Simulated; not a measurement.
# N on an O site in BPO4, part 3 of 4

What does a N on an O site cost in BPO4, and how do its neighbours move? It is set in a cell of 48 host atoms, in the charges +1, 0, -1.

DFT PBE, scalar-relativistic, plane waves, PAW.

### 7 More of the same log: N on a O site (g), charge -1, atoms relaxed at the host's cell

The log, continued:

```text
  E_corr1          = +0.516052  (monopole, q²α_M/2ε̄L, of the cell on which ε is isotropic)
  F Makov-Payne    = -25290.360121  (F + E_corr1; no measured alignment; for a localised charge, not one spread in a band: unchecked)
  no potential alignment in this run, which stands beside a crystal: run the host's input off dft write-host-input, and read the two finished runs by dft place-levels (neither reads a slab, a wire or a sheet, whose cell leaves a vacuum)
--- Band table (eV; the first three rows and the last of 8) ---
  k-point 0: bands = ["-18.5707", "-18.0083", "-17.9973", "-17.9953", "-17.8942", "-17.6240", "-17.6133", "-16.8781", "-16.7340", "-16.7087", "-16.6391", "-16.2525", "-16.2412", "-16.1559", "-15.8839", "-15.5726", "-15.5335", "-15.5009", "-15.4813", "-15.4355", "-15.4260", "-15.4095", "-15.3901", "-15.3453", "-15.3200", "-15.2864", "-15.2488", "-15.1092", "-15.0427", "-14.8052", "-14.7205", "-10.1407", "-8.3616", "-7.2547", "-7.2367", "-7.1820", "-7.0216", "-6.3531", "-6.1666", "-5.9774", "-5.8516", "-5.7420", "-5.4124", "-4.6985", "-4.6698", "-4.6112", "-4.5619", "-4.4385", "-4.4076", "-4.0155", "-3.9822", "-3.9715", "-3.9428", "-3.9330", "-3.6954", "-3.6733", "-3.6568", "-3.5805", "-3.5021", "-3.2310", "-3.1351", "-3.1193", "-3.0032", "-1.9031", "-1.0060", "-0.9944", "-0.9774", "-0.9625", "-0.8319", "-0.8089", "-0.7759", "-0.7680", "-0.7193", "-0.5216", "-0.3907", "-0.3378", "-0.2990", "-0.1534", "-0.0266", "0.0120", "0.0258", "0.0647", "0.0977", "0.1147", "0.1220", "0.2093", "0.3156", "0.3524", "0.4045", "0.4073", "0.5750", "0.6528", "0.7878", "0.8411", "0.8549", "0.9189", "0.9347", "0.9971", "1.0609", "1.0952", "1.1458", "1.3207", "1.3809", "1.4646", "1.6013", "1.6971", "1.7292", "1.7517", "1.7669", "1.8238", "1.8628", "1.9374", "2.0326", "2.0733", "2.0896", "2.1178", "2.2168", "2.2396", "2.2474", "2.2549", "2.3163", "2.3745", "2.5058", "2.5439", "2.6256", "2.7042", "4.2644", "4.6090", "9.6674", "10.8834", "11.1538", "11.1782", "11.2083", "11.2475", "11.5985", "11.6302", "11.8359", "11.8535", "11.8936", "12.0088", "12.0417", "12.0966", "12.1389", "12.1715", "12.2003", "12.2399", "12.2590", "12.4115", "12.4528", "12.4756", "12.5065", "12.5831", "12.8479", "12.8918", "12.9238", "12.9925", "13.0512", "13.1164", "13.2879", "13.7630", "13.9663", "14.0614", "14.1065", "14.2645", "14.2791", "14.3023", "14.3529", "14.3982", "14.4052", "14.4332", "14.5999", "14.9802", "15.3497", "15.3749", "15.4549", "15.4955"]
  k-point 1: bands = ["-18.3122", "-18.2590", "-18.0077", "-17.9991", "-17.9569", "-17.7932", "-17.6151", "-16.9155", "-16.7289", "-16.6573", "-16.2526", "-16.1967", "-16.1820", "-16.0073", "-15.7258", "-15.6711", "-15.5801", "-15.5484", "-15.5030", "-15.4694", "-15.4559", "-15.4417", "-15.4017", "-15.3920", "-15.3625", "-15.3434", "-15.3072", "-15.1223", "-15.0886", "-14.8287", "-14.7756", "-10.1761", "-7.5405", "-7.5037", "-7.1427", "-7.1355", "-7.0155", "-6.7901", "-6.2953", "-5.9932", "-5.9252", "-5.7551", "-4.8359", "-4.8246", "-4.8031", "-4.7248", "-4.3559", "-4.3459", "-4.3132", "-4.2844", "-4.2238", "-4.1595", "-4.1275", "-3.9774", "-3.8609", "-3.6875", "-3.5789", "-3.5536", "-3.4880", "-3.3029", "-3.2573", "-3.0768", "-3.0484", "-2.0297", "-1.1468", "-1.1332", "-1.1134", "-1.1058", "-0.8363", "-0.7822", "-0.7113", "-0.6548", "-0.4414", "-0.4120", "-0.3009", "-0.2915", "-0.2366", "-0.1597", "-0.1252", "0.0414", "0.2930", "0.3408", "0.3653", "0.3854", "0.4224", "0.4431", "0.4860", "0.4897", "0.5804", "0.6138", "0.6357", "0.6772", "0.7533", "0.7944", "0.8370", "0.9520", "0.9665", "0.9916", "1.0380", "1.1272", "1.2080", "1.3589", "1.3680", "1.4617", "1.5219", "1.6156", "1.6705", "1.7279", "1.7381", "1.7871", "1.8096", "1.8487", "1.9145", "1.9661", "2.0506", "2.0750", "2.1228", "2.1304", "2.1602", "2.2292", "2.2392", "2.2573", "2.3224", "2.3690", "2.4211", "2.6360", "4.1894", "4.5774", "10.8060", "10.8120", "11.0396", "11.0772", "11.1338", "11.1978", "11.5454", "11.5698", "11.5862", "11.6383", "11.7177", "11.7428", "11.7658", "11.8888", "11.9196", "12.2016", "12.2797", "12.3110", "12.3702", "12.3885", "12.4214", "12.4591", "12.4850", "12.5048", "12.5469", "12.5739", "12.6561", "12.8881", "13.0236", "13.0793", "13.2654", "13.6947", "14.0367", "14.1007", "14.5210", "14.5571", "14.5770", "14.5928", "14.7174", "14.8639", "15.0446", "15.0910", "15.1274", "15.2471", "15.5334", "15.5805", "15.6523", "15.6979"]
  k-point 2: bands = ["-18.3618", "-18.3134", "-17.9096", "-17.9057", "-17.8983", "-17.7784", "-17.7716", "-16.8890", "-16.5504", "-16.5276", "-16.4124", "-16.3288", "-16.3065", "-16.1605", "-15.7365", "-15.6827", "-15.5497", "-15.5332", "-15.4929", "-15.4768", "-15.4475", "-15.4088", "-15.3987", "-15.3581", "-15.3424", "-15.3417", "-15.3047", "-15.0985", "-15.0343", "-14.8149", "-14.7273", "-10.1956", "-7.8317", "-7.7528", "-6.9577", "-6.8704", "-6.8307", "-6.7986", "-6.6350", "-6.1927", "-5.3628", "-5.2406", "-5.2373", "-5.2185", "-4.8677", "-4.8098", "-4.5419", "-4.4763", "-4.3140", "-4.2852", "-3.9034", "-3.8712", "-3.8413", "-3.7849", "-3.7639", "-3.7171", "-3.6726", "-3.5596", "-3.5232", "-3.3224", "-3.2181", "-3.1243", "-3.0684", "-1.9951", "-1.1571", "-1.1461", "-0.9763", "-0.9358", "-0.8643", "-0.8403", "-0.7923", "-0.6869", "-0.5749", "-0.5047", "-0.4247", "-0.3306", "-0.1981", "-0.1001", "-0.0521", "-0.0366", "0.0931", "0.1133", "0.1624", "0.2101", "0.2597", "0.2817", "0.4062", "0.4099", "0.4656", "0.4843", "0.6383", "0.7365", "0.8289", "0.8657", "0.9096", "0.9651", "1.1029", "1.1474", "1.1692", "1.2062", "1.2510", "1.3024", "1.3363", "1.3739", "1.4776", "1.5493", "1.6133", "1.6885", "1.6990", "1.7855", "1.9122", "1.9925", "2.0135", "2.0570", "2.0902", "2.1162", "2.1481", "2.1595", "2.2457", "2.2630", "2.3095", "2.3319", "2.3912", "2.4112", "2.4375", "2.6764", "4.2105", "4.5990", "10.4878", "10.5774", "11.3002", "11.3228", "11.3745", "11.4187", "11.4683", "11.5350", "11.5863", "11.6394", "11.7380", "11.7982", "11.8756", "11.9510", "12.0080", "12.0335", "12.1117", "12.2073", "12.2927", "12.3692", "12.4060", "12.4345", "12.4901", "12.5851", "12.6554", "12.7219", "12.8007", "12.8673", "12.9637", "13.0968", "13.2318", "13.6921", "14.0020", "14.0584", "14.1075", "14.1502", "14.3909", "14.4744", "14.6028", "14.7502", "15.0769", "15.1099", "15.1651", "15.1866", "15.4628", "15.4945", "15.5224", "15.5485"]
  k-point 7: bands = ["-18.3118", "-18.2468", "-18.0136", "-18.0076", "-17.9575", "-17.8001", "-17.6136", "-16.9106", "-16.7060", "-16.6291", "-16.2421", "-16.1990", "-16.1868", "-16.0350", "-15.8297", "-15.7501", "-15.5517", "-15.5399", "-15.5267", "-15.4787", "-15.4514", "-15.4184", "-15.4036", "-15.3757", "-15.3465", "-15.3016", "-15.2776", "-15.1371", "-15.0413", "-14.8411", "-14.7534", "-10.1724", "-7.6791", "-7.6702", "-7.1685", "-7.1467", "-7.0275", "-6.7739", "-6.0759", "-5.8613", "-5.7141", "-5.5712", "-5.0923", "-4.9877", "-4.9060", "-4.8881", "-4.7690", "-4.6744", "-4.0865", "-4.0292", "-3.8973", "-3.8638", "-3.8468", "-3.8068", "-3.7553", "-3.7387", "-3.6978", "-3.5963", "-3.5302", "-3.3042", "-3.2300", "-3.1326", "-3.0943", "-1.9399", "-1.0927", "-1.0763", "-0.9795", "-0.9700", "-0.8850", "-0.8129", "-0.7614", "-0.6914", "-0.6484", "-0.5733", "-0.5236", "-0.4973", "-0.3817", "-0.1919", "0.0230", "0.0301", "0.0568", "0.0754", "0.2065", "0.2364", "0.2747", "0.3408", "0.3885", "0.4438", "0.5545", "0.6724", "0.6983", "0.7357", "0.9330", "0.9695", "0.9724", "1.0204", "1.0291", "1.0836", "1.0940", "1.1657", "1.1851", "1.2684", "1.3937", "1.4333", "1.4739", "1.5248", "1.5849", "1.6443", "1.7012", "1.7806", "1.9337", "2.0228", "2.0323", "2.0636", "2.0815", "2.1370", "2.1518", "2.1848", "2.2092", "2.2361", "2.2696", "2.3021", "2.3535", "2.3730", "2.4823", "2.6878", "4.2199", "4.6049", "10.8627", "10.8869", "11.1777", "11.2126", "11.2483", "11.3584", "11.3996", "11.4803", "11.5862", "11.7167", "11.7470", "11.8074", "11.8476", "11.9018", "11.9670", "12.0753", "12.1880", "12.2127", "12.2339", "12.2729", "12.3015", "12.4048", "12.4720", "12.5259", "12.6703", "12.7133", "12.7366", "12.8081", "12.8710", "13.0571", "13.1202", "13.7550", "13.9829", "13.9909", "14.0821", "14.1350", "14.1955", "14.3447", "14.5906", "14.6701", "15.1322", "15.2090", "15.2280", "15.2551", "15.3090", "15.3921", "15.5694", "15.7511"]
--- Relaxed structure (9 steps of the walk, 7 accepted, 0 SCFs on fresh bases) ---
  F+E_penalty+E_count = -25290.87617375 eV   max|allowed force component| = 5.656e-3 eV/Å
  atoms:
    - { symbol: B, position: [0.6150506480110249, 0.3680979603481058, 0.2474848666678494] }
    - { symbol: B, position: [0.6217821643231113, 0.8744147969601603, 0.24349864109956282] }
    - { symbol: B, position: [0.6247481662909187, 0.3752269405968862, 0.7509824848496754] }
    - { symbol: B, position: [0.12864594163299103, 0.3758352396466142, 0.25176734436948267] }
    - { symbol: B, position: [0.6237026693594357, 0.877684573939765, 0.756453072707029] }
    - { symbol: B, position: [0.12603524057616497, 0.8754093994706148, 0.24930338779144148] }
    - { symbol: B, position: [0.12601344171553383, 0.3746130070622033, 0.7480097823412767] }
    - { symbol: B, position: [0.12845558198607934, 0.8715335231603112, 0.7480705193519571] }
    - { symbol: P, position: [0.5040259278334066, 0.5039906683981279, 0.5042521930170962] }
    - { symbol: P, position: [0.5016164142611805, -0.0009554934137051552, 0.5008586714351969] }
    - { symbol: P, position: [0.500664731484157, 0.4999911021174919, 0.002145665835839376] }
    - { symbol: P, position: [-0.0024464903180822783, 0.49815787566561315, 0.4970068634196398] }
    - { symbol: P, position: [0.495036394749934, 0.00999298872530312, 0.0057563658805814865] }
    - { symbol: P, position: [-0.0014323417923201853, -0.0013901332608840522, 0.49690531920690323] }
    - { symbol: P, position: [0.0008219496277475254, 0.49944709137227994, -0.0003678196134269621] }
    - { symbol: P, position: [0.0020444607273487443, -0.0009382620625595279, -0.001492295379643231] }
    - { symbol: N, position: [0.4835293644582602, 0.19674144888150719, 0.13062624558340036] }
    - { symbol: O, position: [0.49375178526902064, 0.6920585007563803, 0.1254064378048235] }
    - { symbol: O, position: [0.49827741245546137, 0.19217222131826528, 0.6277951333847407] }
    - { symbol: O, position: [1.0020492739218179, 0.19294703888198167, 0.12735808537003565] }
    - { symbol: O, position: [0.4985957663782523, 0.6942987788798143, 0.6348571177801171] }
    - { symbol: O, position: [0.9980390276437887, 0.692650841073915, 0.1259805774970892] }
    - { symbol: O, position: [0.9969102218126557, 0.19237780003283372, 0.6240060085841268] }
    - { symbol: O, position: [0.9946929852505231, 0.6916177277175621, 0.6219102350804694] }
    - { symbol: O, position: [0.0659645748092072, -0.0005267295033013486, 0.8698516757005221] }
    - { symbol: O, position: [0.06501975345746897, 0.5014192902390711, 0.8711510684376533] }
    - { symbol: O, position: [0.06523994686007666, 0.0025657887275885305, 0.37030499304089476] }
    - { symbol: O, position: [0.5670508505560735, 0.0038900966274972304, 0.8753813034213752] }
    - { symbol: O, position: [0.06635660479249522, 0.5014862865048646, 0.3716064285858117] }
    - { symbol: O, position: [0.5657631683250754, 0.502099610968774, 0.8734622602403543] }
    - { symbol: O, position: [0.5668843351704091, 0.0020088866234305447, 0.37409206906657594] }
    - { symbol: O, position: [0.5775714295244125, 0.5175431541797751, 0.38882001758283535] }
    - { symbol: O, position: [0.6311121591789006, 0.43464702595456617, 0.6297816326548918] }
    - { symbol: O, position: [0.6288165540760842, 0.9321961445654993, 0.6274986624442382] }
    - { symbol: O, position: [0.6314778070674307, 0.4396903301027865, 0.1322097926799917] }
    - { symbol: O, position: [0.13132292727778253, 0.4355474314304797, 0.6272194875418456] }
    - { symbol: O, position: [0.6241402037165035, 0.9268472591679868, 0.11910713236568073] }
    - { symbol: O, position: [0.12843826287521257, 0.9328778600670036, 0.6229227215682014] }
    - { symbol: O, position: [0.13199692712018368, 0.4353014868787929, 0.1275579607698043] }
    - { symbol: O, position: [0.13196866967869644, 0.9331280910188929, 0.12623516291514794] }
    - { symbol: O, position: [0.8078276143167414, 0.3686241979951149, 0.3731223932827075] }
    - { symbol: O, position: [0.8058307693071799, 0.8695532974005183, 0.36943327007141274] }
    - { symbol: O, position: [0.8081783866919272, 0.3701825860219934, 0.8747686522229476] }
    - { symbol: O, position: [0.3104815385456212, 0.373695698436586, 0.3759006090468989] }
    - { symbol: O, position: [0.809328287359137, 0.871748470784407, 0.8759306613154628] }
    - { symbol: O, position: [0.30733035036526524, 0.8704160896642177, 0.37344561831380896] }
    - { symbol: O, position: [0.30663667859704613, 0.3695455465751732, 0.8710274095444692] }
    - { symbol: O, position: [0.3046514626726572, 0.8595364631996931, 0.8605941131212033] }
```

Run time: 3.2 min. Hardware: 4 threads of Arm Neoverse V1, shared host; peak memory 2.3 GiB.

The steps of the relaxation:

```tsv
step	energy from step 1 (eV/cell)	largest force component (eV/Å)
1	0.0000	4.4908
2	-0.5171	2.8287
3	-0.8243	0.5008
4x	-0.8192	0.3132
5	-0.8320	0.9441
6	-0.8432	0.0273
7	-0.8432	0.0278
8x	-0.8431	0.0467
9	-0.8434	0.0057
```

Step 1 is the start. Step 7 solves the same geometry again. 2 steps were tried and not accepted (marked x).

Largest move: N17, 0.16 Å.

For the maps the cell is shifted so that the defect's site lies at its middle.

Density in a lattice plane of the grid's cell (edges 8.87 and 9.18 Å, at 0.516 of the third edge), which holds P and N and O.

Ten even steps from '0' (0.01 e/Å³) to '9' (7.62 e/Å³):
```
410000000125520000000124
000000000111000000000011
000000000000000000000000
000000011000000000011000
000000121000000000011000
000000231000000000121000
000000110000000000000000
000000000000011000000000
342000000001332000000001
961000000013441000000015
520000000123310000000125
000000000011000000000111
000000000000000000000000
000000011000000000011000
000000121000000000121000
000000131000000000232000
000000110000000000110000
000000000000000000000000
452000000001341000000001
961000000015961000000015
```
Columns run along the first of these edges and rows up along the second, over one cell in 24 and 20 even steps from the bottom left corner. Atoms in the plane (fractional): P at (0.82, 0.87), P at (0.31, 0.87), P at (0.81, 0.37), P at (0.32, 0.38), N at (0.51, 0.50), O at (0.00, 0.49), O at (0.50, 1.00), O at (0.01, 0.00).

ELF in the same plane.

Values, 12 rows by 12 columns:
```
0.74 0.09 0.35 0.51 0.04 0.83 0.77 0.11 0.32 0.48 0.05 0.82
0.03 0.08 0.29 0.06 0.15 0.20 0.04 0.06 0.25 0.08 0.17 0.21
0.01 0.03 0.18 0.72 0.78 0.44 0.01 0.02 0.13 0.66 0.78 0.52
0.04 0.05 0.21 0.81 0.83 0.09 0.21 0.26 0.08 0.73 0.81 0.18
0.83 0.68 0.15 0.32 0.03 0.37 0.85 0.79 0.23 0.19 0.03 0.14
0.27 0.78 0.13 0.20 0.27 0.82 0.09 0.83 0.15 0.21 0.22 0.74
0.77 0.11 0.39 0.54 0.03 0.84 0.73 0.19 0.28 0.52 0.06 0.83
0.04 0.11 0.27 0.13 0.18 0.28 0.08 0.05 0.28 0.07 0.17 0.20
0.01 0.02 0.11 0.69 0.77 0.40 0.01 0.02 0.16 0.71 0.77 0.44
0.06 0.08 0.18 0.80 0.84 0.18 0.04 0.05 0.19 0.81 0.84 0.15
0.85 0.71 0.15 0.34 0.04 0.14 0.82 0.67 0.13 0.33 0.04 0.18
0.25 0.77 0.11 0.20 0.20 0.74 0.33 0.77 0.10 0.19 0.20 0.75
```
Columns run along the first of these edges and rows up along the second, over one cell in 12 and 12 even steps from the bottom left corner. Atoms in the plane (fractional): P at (0.82, 0.87), P at (0.31, 0.87), P at (0.81, 0.37), P at (0.32, 0.38), N at (0.51, 0.50), O at (0.00, 0.49), O at (0.50, 1.00), O at (0.01, 0.00).

Both are smooth fields of the valence electrons: close to the nuclei they are not physical.

The highest ELF values outside the cores: 0.91 on the B–N line, 0.7 Å from B; 0.89 beside N, off the lines to its neighbours, 0.7 Å from N; 0.89 beside O, off the lines to its neighbours, 0.7 Å from O.

(Continued in part 4 of 4.)
